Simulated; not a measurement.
# SiBr+ (triplet): PBE, BLYP, r2SCAN, B97M-V, PBE0, B3LYP, wB97M-V, B2PLYP over vertical gaps between states, def2-QZVPP

How well do these functionals follow the top wave-function level for SiBr+ (triplet) over vertical gaps between states?

The runs use an electronic-structure code, Gaussian basis; def2-QZVPP, all electrons in the functionals, frozen cores in the correlation of double hybrids and RPA.

Plan: PBE, BLYP, r2SCAN, B97M-V, PBE0, B3LYP, wB97M-V, B2PLYP, at charge 1, triplet; charge 1, singlet; charge 1, quintet.

6 further runs of the same task are left out: 6 set aside as unsound or not needed.

### 1 The geometry

The geometry is a PBE0/def2-TZVP stationary point (not a proven minimum). No spin-orbit coupling is included. The filled d shell of Br may be among the frozen orbitals whatever the setting's name suggests; the logs give the count.

2 atoms, charge 1, spin multiplicity 3.

Atoms are counted from 1 here; the program's logs count them from 0.

Bond lengths: Si1–Br2 2.144 Å.

No dispersion term is added; B97M-V, wB97M-V hold VV10 nonlocal correlation. B3LYP takes the VWN-RPA correlation.

The geometry shown and the zero of energy belong to the point charge 1, triplet. The yardstick, RCCSD(T), and other wave-function levels (R restricted, U unrestricted, valence and pair active spaces) come from earlier runs.

### 2 PBE, charge 1, triplet

File in.yaml:

```yaml
crystal:
  periodic: [false, false, false]
  atoms:
    - {symbol: Si, position_ang: [0.000000, 0.000000, 0.000000]}
    - {symbol: Br, position_ang: [0.000000, 0.000000, 2.143900]}
basis:
  gaussian: {orbitals: "def2-QZVPP.json"}
total_charge: 1
magnetization: {spin_polarized: true, initial_magnetization: 2}
hamiltonian: {xc: {name: PBE}}
output: {orbitals: {seedname: orbitals}}
```

Run with:

```console
> dft run in.yaml --threads 1 --pin off --events-out ev --progress --plain --max-ram 2393MiB
```

What it wrote:

```text
Functional definition: PBE
  name "PBE"
  cite "Perdew, Burke & Ernzerhof, Phys. Rev. Lett. 77, 3865 (1996) doi:10.1103/PhysRevLett.77.3865"
  parent pbe
  parameter kappa = 0.804
  parameter beta = 0.06672455060314922
  exchange = pbe_x(kappa = kappa, mu = beta*pi^2/3)
  correlation = pbe_c(beta = beta)
826 factors; their error is unknown
mean field evaluation 1: about -77896.1308 eV, gradient 2.5e1 eV
mean field evaluation 2: about -77858.9410 eV, gradient 7.4e1 eV
mean field evaluation 4: about -77899.1066 eV, gradient 1.2e1 eV
mean field evaluation 8: about -77899.8637 eV, gradient 1.0e-1 eV
mean field evaluation 16: about -77899.8637 eV, gradient 1.3e-5 eV
mean field evaluation 32: about -77898.5143 eV, gradient 6.4e-4 eV
mean field evaluation 64: about -77899.6681 eV, gradient 1.5e0 eV
mean field -77899.86370472 eV, -2862.7671887244 hartree, gradient 1.3e-5 eV, S^2 2.005492; 10 other end points of the search recorded, 0 dependent functions left out
reference -77899.86374238 eV, -2862.7671901084 hartree; 25, 23 occupied and 134, 136 virtual orbitals, 826 factors
Total energy: -77899.86374238 eV, -2862.7671901084 hartree
```

It took 25 s on 1 thread of Arm Neoverse V1, shared host; peak memory 0.32 GiB.

From the report: ⟨S²⟩ of the determinant 2.005 (pure triplet: 2.00).

### 3 PBE, charge 1, singlet

Changes to in.yaml since step 2:

```diff
@@ -8,3 +8,2 @@
 total_charge: 1
-magnetization: {spin_polarized: true, initial_magnetization: 2}
 hamiltonian: {xc: {name: PBE}}
```

Launched as before.

What it wrote:

```text
Functional definition: PBE
  name "PBE"
  cite "Perdew, Burke & Ernzerhof, Phys. Rev. Lett. 77, 3865 (1996) doi:10.1103/PhysRevLett.77.3865"
  parent pbe
  parameter kappa = 0.804
  parameter beta = 0.06672455060314922
  exchange = pbe_x(kappa = kappa, mu = beta*pi^2/3)
  correlation = pbe_c(beta = beta)
826 factors; their error is unknown
mean field evaluation 1: about -77899.5610 eV, gradient 3.6e1 eV
mean field evaluation 2: about -77841.3062 eV, gradient 1.3e2 eV
mean field evaluation 4: about -77902.8166 eV, gradient 1.3e1 eV
mean field evaluation 8: about -77903.2685 eV, gradient 1.4e-2 eV
mean field -77903.25839211 eV, -2862.8919411848 hartree, gradient 3.5e-5 eV, S^2 0.000000; 0 other end points of the search recorded, 0 dependent functions left out
reference -77903.25842446 eV, -2862.8919423736 hartree; 24, 24 occupied and 135, 135 virtual orbitals, 826 factors
Total energy: -77903.25842446 eV, -2862.8919423736 hartree
```

Wall time 2.2 s (1 thread of Arm Neoverse V1, shared host).

From charge 1, triplet: -3.395 eV.

### 4 PBE, charge 1, quintet

Changes to in.yaml since step 3:

```diff
@@ -8,2 +8,3 @@
 total_charge: 1
+magnetization: {spin_polarized: true, initial_magnetization: 4}
 hamiltonian: {xc: {name: PBE}}
```

Launched as before.

What it wrote:

```text
Functional definition: PBE
  name "PBE"
  cite "Perdew, Burke & Ernzerhof, Phys. Rev. Lett. 77, 3865 (1996) doi:10.1103/PhysRevLett.77.3865"
  parent pbe
  parameter kappa = 0.804
  parameter beta = 0.06672455060314922
  exchange = pbe_x(kappa = kappa, mu = beta*pi^2/3)
  correlation = pbe_c(beta = beta)
826 factors; their error is unknown
mean field evaluation 1: about -77894.2926 eV, gradient 1.7e1 eV
mean field evaluation 2: about -77894.3855 eV, gradient 2.0e1 eV
mean field evaluation 4: about -77895.8081 eV, gradient 5.5e-1 eV
mean field evaluation 8: about -77895.7983 eV, gradient 2.5e-2 eV
mean field evaluation 16: about -77895.5286 eV, gradient 7.6e0 eV
mean field -77895.79831162 eV, -2862.6177882835 hartree, gradient 1.8e-5 eV, S^2 6.002989; 2 other end points of the search recorded, 0 dependent functions left out
reference -77895.79835131 eV, -2862.6177897422 hartree; 26, 22 occupied and 133, 137 virtual orbitals, 826 factors
Total energy: -77895.79835131 eV, -2862.6177897422 hartree
```

Wall time 6.5 s (1 thread of Arm Neoverse V1, shared host); peak memory 0.27 GiB.

From the report: ⟨S²⟩ of the determinant 6.003 (pure quintet: 6.00).

From charge 1, triplet: +4.065 eV.

### 5 BLYP, charge 1, triplet

Changes to in.yaml since step 4:

```diff
@@ -8,4 +8,3 @@
 total_charge: 1
-magnetization: {spin_polarized: true, initial_magnetization: 4}
-hamiltonian: {xc: {name: PBE}}
-output: {orbitals: {seedname: orbitals}}
+magnetization: {spin_polarized: true, initial_magnetization: 2}
+hamiltonian: {xc: {name: BLYP}}
```

The command is unchanged.

What it wrote (excerpt; [...] marks lines left out):

```text
Functional definition: BLYP
  name "BLYP"
  cite "Becke, Phys. Rev. A 38, 3098 (1988) doi:10.1103/PhysRevA.38.3098"
  cite "Lee, Yang & Parr, Phys. Rev. B 37, 785 (1988) doi:10.1103/PhysRevB.37.785"
[...]
826 factors; their error is unknown
[...]
mean field -77915.31203733 eV, -2863.3349044765 hartree, gradient 5.4e-6 eV, S^2 2.003531; 9 other end points of the search recorded, 0 dependent functions left out
reference -77915.31229618 eV, -2863.3349139890 hartree; 25, 23 occupied and 134, 136 virtual orbitals, 826 factors
Total energy: -77915.31229618 eV, -2863.3349139890 hartree
```

Wall time 25 s (1 thread of Arm Neoverse V1, shared host); peak memory 0.32 GiB.

From the report: ⟨S²⟩ of the determinant 2.004 (pure triplet: 2.00).

### 6 BLYP, charge 1, singlet

Changes to in.yaml since step 5:

```diff
@@ -8,3 +8,2 @@
 total_charge: 1
-magnetization: {spin_polarized: true, initial_magnetization: 2}
 hamiltonian: {xc: {name: BLYP}}
```

Launched as before.

What it wrote:

```text
Functional definition: BLYP
  name "BLYP"
  cite "Becke, Phys. Rev. A 38, 3098 (1988) doi:10.1103/PhysRevA.38.3098"
  cite "Lee, Yang & Parr, Phys. Rev. B 37, 785 (1988) doi:10.1103/PhysRevB.37.785"
  parameter beta = 0.0042
  parameter a = 0.04918
  parameter b = 0.132
  parameter c = 0.2533
  parameter d = 0.349
  exchange = b88_x(beta = beta)
  correlation = lyp_c(a = a, b = b, c = c, d = d)
826 factors; their error is unknown
mean field evaluation 1: about -77914.8930 eV, gradient 3.7e1 eV
mean field evaluation 2: about -77851.6663 eV, gradient 1.3e2 eV
mean field evaluation 4: about -77918.3499 eV, gradient 1.4e1 eV
mean field evaluation 8: about -77918.8740 eV, gradient 1.7e-2 eV
mean field evaluation 16: about -77918.8635 eV, gradient 9.4e-6 eV
mean field -77918.86346158 eV, -2863.4654169103 hartree, gradient 9.3e-6 eV, S^2 0.000000; 0 other end points of the search recorded, 0 dependent functions left out
reference -77918.86371264 eV, -2863.4654261369 hartree; 24, 24 occupied and 135, 135 virtual orbitals, 826 factors
Total energy: -77918.86371264 eV, -2863.4654261369 hartree
```

It took 3.2 s on 1 thread of Arm Neoverse V1, shared host.

From charge 1, triplet: -3.551 eV.

### 7 BLYP, charge 1, quintet

Changes to in.yaml since step 6:

```diff
@@ -8,2 +8,3 @@
 total_charge: 1
+magnetization: {spin_polarized: true, initial_magnetization: 4}
 hamiltonian: {xc: {name: BLYP}}
```

Same command.

What it wrote:

```text
Functional definition: BLYP
  name "BLYP"
  cite "Becke, Phys. Rev. A 38, 3098 (1988) doi:10.1103/PhysRevA.38.3098"
  cite "Lee, Yang & Parr, Phys. Rev. B 37, 785 (1988) doi:10.1103/PhysRevB.37.785"
  parameter beta = 0.0042
  parameter a = 0.04918
  parameter b = 0.132
  parameter c = 0.2533
  parameter d = 0.349
  exchange = b88_x(beta = beta)
  correlation = lyp_c(a = a, b = b, c = c, d = d)
826 factors; their error is unknown
mean field evaluation 1: about -77909.4831 eV, gradient 1.7e1 eV
mean field evaluation 2: about -77909.2520 eV, gradient 2.2e1 eV
mean field evaluation 4: about -77910.8393 eV, gradient 6.4e0 eV
mean field evaluation 8: about -77911.0050 eV, gradient 1.4e0 eV
mean field evaluation 16: about -77911.0027 eV, gradient 4.0e-4 eV
mean field -77911.00268744 eV, -2863.1765387890 hartree, gradient 2.6e-5 eV, S^2 6.002318; 2 other end points of the search recorded, 0 dependent functions left out
reference -77911.00294573 eV, -2863.1765482811 hartree; 26, 22 occupied and 133, 137 virtual orbitals, 826 factors
Total energy: -77911.00294573 eV, -2863.1765482811 hartree
```

It took 7 s on 1 thread of Arm Neoverse V1, shared host; peak memory 0.26 GiB.

From the report: ⟨S²⟩ of the determinant 6.002 (pure quintet: 6.00).

From charge 1, triplet: +4.309 eV.

### 8 r2SCAN, charge 1, triplet

Changes to in.yaml since step 7:

```diff
@@ -8,3 +8,3 @@
 total_charge: 1
-magnetization: {spin_polarized: true, initial_magnetization: 4}
-hamiltonian: {xc: {name: BLYP}}
+magnetization: {spin_polarized: true, initial_magnetization: 2}
+hamiltonian: {xc: {name: r2SCAN}}
```

Launched as before.

What it wrote (excerpt; [...] marks lines left out):

```text
Functional definition: r2SCAN
  name "r2SCAN"
  cite "Furness, Kaplan, Ning, Perdew & Sun, J. Phys. Chem. Lett. 11, 8208 (2020) doi:10.1021/acs.jpclett.0c02405"
  cite "Furness, Kaplan, Ning, Perdew & Sun, J. Phys. Chem. Lett. 11, 9248 (2020) doi:10.1021/acs.jpclett.0c03077"
  parent r2scan
[...]
826 factors; their error is unknown
[...]
mean field -77913.08791258 eV, -2863.2531693996 hartree, gradient 4.9e-5 eV, S^2 2.007855; 8 other end points of the search recorded, 0 dependent functions left out
reference -77913.08792730 eV, -2863.2531699405 hartree; 25, 23 occupied and 134, 136 virtual orbitals, 826 factors
Total energy: -77913.08792730 eV, -2863.2531699405 hartree
```

Wall time 60 s (1 thread of Arm Neoverse V1, shared host); peak memory 0.37 GiB.

From the report: ⟨S²⟩ of the determinant 2.008 (pure triplet: 2.00).

### 9 r2SCAN, charge 1, singlet

Changes to in.yaml since step 8:

```diff
@@ -8,3 +8,2 @@
 total_charge: 1
-magnetization: {spin_polarized: true, initial_magnetization: 2}
 hamiltonian: {xc: {name: r2SCAN}}
```

Same command.

What it wrote:

```text
Functional definition: r2SCAN
  name "r2SCAN"
  cite "Furness, Kaplan, Ning, Perdew & Sun, J. Phys. Chem. Lett. 11, 8208 (2020) doi:10.1021/acs.jpclett.0c02405"
  cite "Furness, Kaplan, Ning, Perdew & Sun, J. Phys. Chem. Lett. 11, 9248 (2020) doi:10.1021/acs.jpclett.0c03077"
  parent r2scan
  parameter k0 = 0.174
  parameter k1 = 0.065
  parameter a1 = 4.9479
  exchange = r2scan_x(k0 = k0, k1 = k1, a1 = a1)
  correlation = r2scan_c
826 factors; their error is unknown
mean field evaluation 1: about -77912.9752 eV, gradient 3.5e1 eV
mean field evaluation 2: about -77867.0759 eV, gradient 1.2e2 eV
mean field evaluation 4: about -77916.0149 eV, gradient 1.0e1 eV
mean field evaluation 8: about -77916.2812 eV, gradient 1.3e-1 eV
mean field evaluation 16: about -77916.2812 eV, gradient 3.0e-5 eV
mean field -77916.28120393 eV, -2863.3705206920 hartree, gradient 3.0e-5 eV, S^2 0.000000; 0 other end points of the search recorded, 0 dependent functions left out
reference -77916.28121410 eV, -2863.3705210659 hartree; 24, 24 occupied and 135, 135 virtual orbitals, 826 factors
Total energy: -77916.28121410 eV, -2863.3705210659 hartree
```

It took 5.5 s on 1 thread of Arm Neoverse V1, shared host.

From charge 1, triplet: -3.193 eV.

### 10 r2SCAN, charge 1, quintet

Changes to in.yaml since step 9:

```diff
@@ -8,2 +8,3 @@
 total_charge: 1
+magnetization: {spin_polarized: true, initial_magnetization: 4}
 hamiltonian: {xc: {name: r2SCAN}}
```

Launched as before.

What it wrote:

```text
Functional definition: r2SCAN
  name "r2SCAN"
  cite "Furness, Kaplan, Ning, Perdew & Sun, J. Phys. Chem. Lett. 11, 8208 (2020) doi:10.1021/acs.jpclett.0c02405"
  cite "Furness, Kaplan, Ning, Perdew & Sun, J. Phys. Chem. Lett. 11, 9248 (2020) doi:10.1021/acs.jpclett.0c03077"
  parent r2scan
  parameter k0 = 0.174
  parameter k1 = 0.065
  parameter a1 = 4.9479
  exchange = r2scan_x(k0 = k0, k1 = k1, a1 = a1)
  correlation = r2scan_c
826 factors; their error is unknown
mean field evaluation 1: about -77907.9163 eV, gradient 1.6e1 eV
mean field evaluation 2: about -77908.4235 eV, gradient 1.7e1 eV
mean field evaluation 4: about -77909.2940 eV, gradient 5.0e-1 eV
mean field evaluation 8: about -77909.2843 eV, gradient 1.3e-1 eV
mean field evaluation 16: about -77909.2843 eV, gradient 2.6e-5 eV
mean field -77909.28434452 eV, -2863.1133908514 hartree, gradient 2.6e-5 eV, S^2 6.006059; 1 other end points of the search recorded, 0 dependent functions left out
reference -77909.28436060 eV, -2863.1133914423 hartree; 26, 22 occupied and 133, 137 virtual orbitals, 826 factors
Total energy: -77909.28436060 eV, -2863.1133914423 hartree
```

It took 18 s on 1 thread of Arm Neoverse V1, shared host; peak memory 0.3 GiB.

From the report: ⟨S²⟩ of the determinant 6.006 (pure quintet: 6.00).

From charge 1, triplet: +3.804 eV.

### 11 B97M-V, charge 1, triplet

Changes to in.yaml since step 10:

```diff
@@ -8,3 +8,3 @@
 total_charge: 1
-magnetization: {spin_polarized: true, initial_magnetization: 4}
-hamiltonian: {xc: {name: r2SCAN}}
+magnetization: {spin_polarized: true, initial_magnetization: 2}
+hamiltonian: {xc: {name: B97M-V}}
```

The command is unchanged.

What it wrote (excerpt; [...] marks lines left out):

```text
Functional definition: B97M-V
  name "B97M-V"
  cite "Mardirossian & Head-Gordon, J. Chem. Phys. 142, 074111 (2015) doi:10.1063/1.4907719"
  cite "Becke, J. Chem. Phys. 107, 8554 (1997) doi:10.1063/1.475007"
  cite "Vydrov & Van Voorhis, J. Chem. Phys. 133, 244103 (2010) doi:10.1063/1.3521275"
  # Of w^i u^j: cxij and so on, Table III.
[...]
  gx(w, u) = cx00 + cx01*u + cx02*u^2 + (cx10 + cx11*u)*w
  gss(w, u) = css00 + css02*u^2 + css10*w + (css32*w^3 + css42*w^4)*u^2
  gos(w, u) = cos00 + cos01*u + cos03*u^3 + cos10*w + cos32*w^3*u^2
[...]
      + integral(e_c_pw_mod_opposite_spin*gos(b97_w_opposite, b97_u_opposite)) + vv10(b, c)
826 factors; their error is unknown
[...]
mean field -77899.36984765 eV, -2862.7490398119 hartree, gradient 6.2e-5 eV, S^2 2.006911; 9 other end points of the search recorded, 0 dependent functions left out
reference -77899.36990163 eV, -2862.7490417954 hartree; 25, 23 occupied and 134, 136 virtual orbitals, 826 factors
Total energy: -77899.36990163 eV, -2862.7490417954 hartree
```

Run time: 85 s. Hardware: 1 thread of Arm Neoverse V1, shared host; peak memory 0.43 GiB.

From the report: ⟨S²⟩ of the determinant 2.007 (pure triplet: 2.00).

### 12 B97M-V, charge 1, singlet

Changes to in.yaml since step 11:

```diff
@@ -8,3 +8,2 @@
 total_charge: 1
-magnetization: {spin_polarized: true, initial_magnetization: 2}
 hamiltonian: {xc: {name: B97M-V}}
```

Launched as before.

What it wrote (excerpt; [...] marks lines left out):

```text
Functional definition: B97M-V
  name "B97M-V"
  cite "Mardirossian & Head-Gordon, J. Chem. Phys. 142, 074111 (2015) doi:10.1063/1.4907719"
  cite "Becke, J. Chem. Phys. 107, 8554 (1997) doi:10.1063/1.475007"
  cite "Vydrov & Van Voorhis, J. Chem. Phys. 133, 244103 (2010) doi:10.1063/1.3521275"
  # Of w^i u^j: cxij and so on, Table III.
[...]
  gx(w, u) = cx00 + cx01*u + cx02*u^2 + (cx10 + cx11*u)*w
  gss(w, u) = css00 + css02*u^2 + css10*w + (css32*w^3 + css42*w^4)*u^2
  gos(w, u) = cos00 + cos01*u + cos03*u^3 + cos10*w + cos32*w^3*u^2
[...]
      + integral(e_c_pw_mod_opposite_spin*gos(b97_w_opposite, b97_u_opposite)) + vv10(b, c)
826 factors; their error is unknown
[...]
mean field -77902.85070742 eV, -2862.8769590490 hartree, gradient 7.0e-5 eV, S^2 0.000000; 0 other end points of the search recorded, 0 dependent functions left out
reference -77902.85075509 eV, -2862.8769608006 hartree; 24, 24 occupied and 135, 135 virtual orbitals, 826 factors
Total energy: -77902.85075509 eV, -2862.8769608006 hartree
```

Wall time 9 s (1 thread of Arm Neoverse V1, shared host).

From charge 1, triplet: -3.481 eV.

### 13 B97M-V, charge 1, quintet

Changes to in.yaml since step 12:

```diff
@@ -8,2 +8,3 @@
 total_charge: 1
+magnetization: {spin_polarized: true, initial_magnetization: 4}
 hamiltonian: {xc: {name: B97M-V}}
```

The command is unchanged.

What it wrote (excerpt; [...] marks lines left out):

```text
Functional definition: B97M-V
  name "B97M-V"
  cite "Mardirossian & Head-Gordon, J. Chem. Phys. 142, 074111 (2015) doi:10.1063/1.4907719"
  cite "Becke, J. Chem. Phys. 107, 8554 (1997) doi:10.1063/1.475007"
  cite "Vydrov & Van Voorhis, J. Chem. Phys. 133, 244103 (2010) doi:10.1063/1.3521275"
  # Of w^i u^j: cxij and so on, Table III.
[...]
  gx(w, u) = cx00 + cx01*u + cx02*u^2 + (cx10 + cx11*u)*w
  gss(w, u) = css00 + css02*u^2 + css10*w + (css32*w^3 + css42*w^4)*u^2
  gos(w, u) = cos00 + cos01*u + cos03*u^3 + cos10*w + cos32*w^3*u^2
[...]
      + integral(e_c_pw_mod_opposite_spin*gos(b97_w_opposite, b97_u_opposite)) + vv10(b, c)
826 factors; their error is unknown
[...]
mean field -77895.36633573 eV, -2862.6019134624 hartree, gradient 4.8e-5 eV, S^2 6.005136; 3 other end points of the search recorded, 0 dependent functions left out
reference -77895.36639200 eV, -2862.6019155302 hartree; 26, 22 occupied and 133, 137 virtual orbitals, 826 factors
Total energy: -77895.36639200 eV, -2862.6019155302 hartree
```

Run time: 23 s. Hardware: 1 thread of Arm Neoverse V1, shared host; peak memory 0.35 GiB.

From the report: ⟨S²⟩ of the determinant 6.005 (pure quintet: 6.00).

From charge 1, triplet: +4.004 eV.

### 14 PBE0, charge 1, triplet

Changes to in.yaml since step 13:

```diff
@@ -8,3 +8,4 @@
 total_charge: 1
-magnetization: {spin_polarized: true, initial_magnetization: 4}
-hamiltonian: {xc: {name: B97M-V}}
+magnetization: {spin_polarized: true, initial_magnetization: 2}
+hamiltonian: {xc: {name: PBE0}}
+output: {orbitals: {seedname: orbitals}}
```

The command is unchanged.

What it wrote:

```text
Functional definition: PBE0
  name "PBE0"
  cite "Adamo & Barone, J. Chem. Phys. 110, 6158 (1999) doi:10.1063/1.478522"
  cite "Perdew, Burke & Ernzerhof, Phys. Rev. Lett. 77, 3865 (1996) doi:10.1103/PhysRevLett.77.3865"
  parent pbe
  parameter a = 0.25
  parameter kappa = 0.804
  parameter beta = 0.06672455060314922
  exchange = (1 - a)*pbe_x(kappa = kappa, mu = beta*pi^2/3) + a*exact_x
  correlation = pbe_c(beta = beta)
924 factors; their error is unknown
mean field evaluation 1: about -77899.7210 eV, gradient 2.2e1 eV
mean field evaluation 2: about -77886.7647 eV, gradient 5.0e1 eV
mean field evaluation 4: about -77902.5362 eV, gradient 3.7e0 eV
mean field evaluation 8: about -77902.7751 eV, gradient 1.6e-1 eV
mean field evaluation 16: about -77902.7751 eV, gradient 4.0e-5 eV
mean field -77902.77511363 eV, -2862.8741810285 hartree, gradient 7.5e-6 eV, S^2 2.006976; 3 other end points of the search recorded, 0 dependent functions left out
reference -77902.77514210 eV, -2862.8741820745 hartree; 25, 23 occupied and 134, 136 virtual orbitals, 924 factors
Total energy: -77902.77514210 eV, -2862.8741820745 hartree
```

It took 13 s on 1 thread of Arm Neoverse V1, shared host; peak memory 0.36 GiB.

From the report: ⟨S²⟩ of the determinant 2.007 (pure triplet: 2.00).

### 15 PBE0, charge 1, singlet

Changes to in.yaml since step 14:

```diff
@@ -8,3 +8,2 @@
 total_charge: 1
-magnetization: {spin_polarized: true, initial_magnetization: 2}
 hamiltonian: {xc: {name: PBE0}}
```

The command is unchanged.

What it wrote:

```text
Functional definition: PBE0
  name "PBE0"
  cite "Adamo & Barone, J. Chem. Phys. 110, 6158 (1999) doi:10.1063/1.478522"
  cite "Perdew, Burke & Ernzerhof, Phys. Rev. Lett. 77, 3865 (1996) doi:10.1103/PhysRevLett.77.3865"
  parent pbe
  parameter a = 0.25
  parameter kappa = 0.804
  parameter beta = 0.06672455060314922
  exchange = (1 - a)*pbe_x(kappa = kappa, mu = beta*pi^2/3) + a*exact_x
  correlation = pbe_c(beta = beta)
924 factors; their error is unknown
mean field evaluation 1: about -77902.8691 eV, gradient 3.2e1 eV
mean field evaluation 2: about -77886.4870 eV, gradient 8.4e1 eV
mean field evaluation 4: about -77905.8499 eV, gradient 4.9e0 eV
mean field evaluation 8: about -77906.0931 eV, gradient 2.2e-1 eV
mean field -77906.09312746 eV, -2862.9961157875 hartree, gradient 4.0e-5 eV, S^2 0.000000; 0 other end points of the search recorded, 0 dependent functions left out
reference -77906.09315196 eV, -2862.9961166878 hartree; 24, 24 occupied and 135, 135 virtual orbitals, 924 factors
Total energy: -77906.09315196 eV, -2862.9961166878 hartree
```

Run time: 3.6 s. Hardware: 1 thread of Arm Neoverse V1, shared host; peak memory 0.28 GiB.

From charge 1, triplet: -3.318 eV.

[end of part 1 of 2]
